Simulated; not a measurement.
**TaBi3O7: a trial structure relaxed**

Aim: relax TaBi3O7 from this start, structure listed in a database for this formula (Cm, No. 8), and see where it ends.

Method: DFT PBE, scalar-relativistic, plane waves, PAW.

## 1. The system as given

Symmetry: Cm, No. 8, monoclinic system. The conventional cell has a = 6.909 Å, b = 3.771 Å, c = 12.903 Å, α = 90.00°, β = 100.37°, γ = 90.00°. Ta (site symmetry m) is surrounded by 5 O at 1.96 to 2.07 Å. Bi (site symmetry m) has 5 O at 2.24 to 2.41 Å as nearest neighbours. Around Bi (site symmetry m) lie 7 O at 2.36 to 2.69 Å. Around Bi (site symmetry m) lie 7 O at 2.42 to 2.49 Å. O (site symmetry m) is surrounded by 1 Ta at 2.01 Å and 3 Bi at 2.36 to 2.50 Å. O (site symmetry m) has 3 Ta at 1.99 to 2.46 Å and 1 Bi at 2.48 Å as nearest neighbours. Around O (site symmetry m) lie 4 Bi at 2.40 to 2.69 Å. O (site symmetry m) has 4 Bi at 2.32 to 2.49 Å as nearest neighbours. Only part of the 11 independent sites is listed.

As a file:

```cif
data_structure
_symmetry_space_group_name_H-M 'P 1'
_symmetry_Int_Tables_number 1
_cell_length_a 3.9353
_cell_length_b 3.9353
_cell_length_c 12.9034
_cell_angle_alpha 99.088
_cell_angle_beta 99.088
_cell_angle_gamma 57.251
_cell_volume 165.32
loop_
_atom_site_label
_atom_site_type_symbol
_atom_site_fract_x
_atom_site_fract_y
_atom_site_fract_z
_atom_site_occupancy
Ta1 Ta 0.54715 0.54715 0.50571 1
Bi1 Bi 0.00455 0.00455 0.01453 1
Bi2 Bi 0.24965 0.24965 0.73768 1
Bi3 Bi 0.75454 0.75454 0.27439 1
O1 O 0.53301 0.53301 0.65981 1
O2 O 0.81536 0.81536 0.46971 1
O3 O 0.92361 0.92361 0.82451 1
O4 O 0.06027 0.06027 0.19747 1
O5 O 0.16179 0.16179 0.54544 1
O6 O 0.45331 0.45331 0.35319 1
O7 O 0.68356 0.68356 0.03019 1
```

## 2. Quick check of gap, pressure and forces

The input, input.yaml:

```yaml
crystal:
  lattice:
    - [3.454258, -1.885307, 0.0]
    - [3.454258, 1.885307, 0.0]
    - [-2.321943, 0.0, 12.692718]
  atoms:
    - { symbol: Ta, position: [0.547153, 0.547153, 0.505708] }
    - { symbol: Bi, position: [0.004554, 0.004554, 0.014534] }
    - { symbol: Bi, position: [0.249649, 0.249649, 0.737684] }
    - { symbol: Bi, position: [0.754544, 0.754544, 0.27439] }
    - { symbol: O, position: [0.533006, 0.533006, 0.659807] }
    - { symbol: O, position: [0.815356, 0.815356, 0.469713] }
    - { symbol: O, position: [0.923607, 0.923607, 0.824506] }
    - { symbol: O, position: [0.060272, 0.060272, 0.197466] }
    - { symbol: O, position: [0.161787, 0.161787, 0.545435] }
    - { symbol: O, position: [0.453309, 0.453309, 0.353195] }
    - { symbol: O, position: [0.683565, 0.683565, 0.030188] }
basis:
  ecutwfc: 420
kpoints:
  mp_grid: { grid: [6, 6, 2] }
hamiltonian:
  xc: pbe
scf:
  occupations: { method: gaussian, width: 0.1 }
  lower_state_search: "off"
output:
  forces: true
  stress: true
  eigenvalues: true
```

Command:

```bash
> dft run input.yaml --threads 1 --pin off --max-ram 2560MiB --backend cpu --events-out ev --progress --plain --runs-dir out
```

What it wrote, cut to the lines that bear on the results:

```text
[...]
SCF converged after 11 iterations
Free energy (F): -51094.274370 eV
[...]
E sigma→0 (E₀):  -51094.274370 eV
Fermi energy:    11.126708 eV
[...]
--- Forces (eV/Å), atoms counted from 1 ---
  atom   1  Ta     0.16656027     0.00000000     0.13011694
  atom   2  Bi    -0.01103660     0.00000000    -0.01831090
  atom   3  Bi     0.08527944     0.00000000     0.00794526
  atom   4  Bi    -0.02455115     0.00000000     0.00723158
  atom   5  O      0.01943055     0.00000000    -0.16536618
  atom   6  O     -0.07844631     0.00000000     0.03428393
  atom   7  O     -0.02551655     0.00000000    -0.00733119
  atom   8  O      0.02808738     0.00000000     0.01828186
[...]
--- Stress (GPa, compression-positive) ---
        0.173239       0.000000       0.027899
        0.000000      -0.129784       0.000000
        0.027899       0.000000       0.052943
  P = ⅓ Tr σ = 0.0321 GPa (0.321 kbar)
--- Band table (eV; the first three rows and the last of 26) ---
[...]
```

Run time: 21 s. Hardware: 1 thread of Intel Xeon Platinum 8488C (Sapphire Rapids), shared host; peak memory 0.55 GiB.

From the probe: pressure 0.0 GPa, largest force 0.21 eV/Å, gap on this mesh 1.97 eV. By this gap the next run takes a mesh of 8×8×2 and a smearing of 0.02 eV.

[end of part 1 of 3]
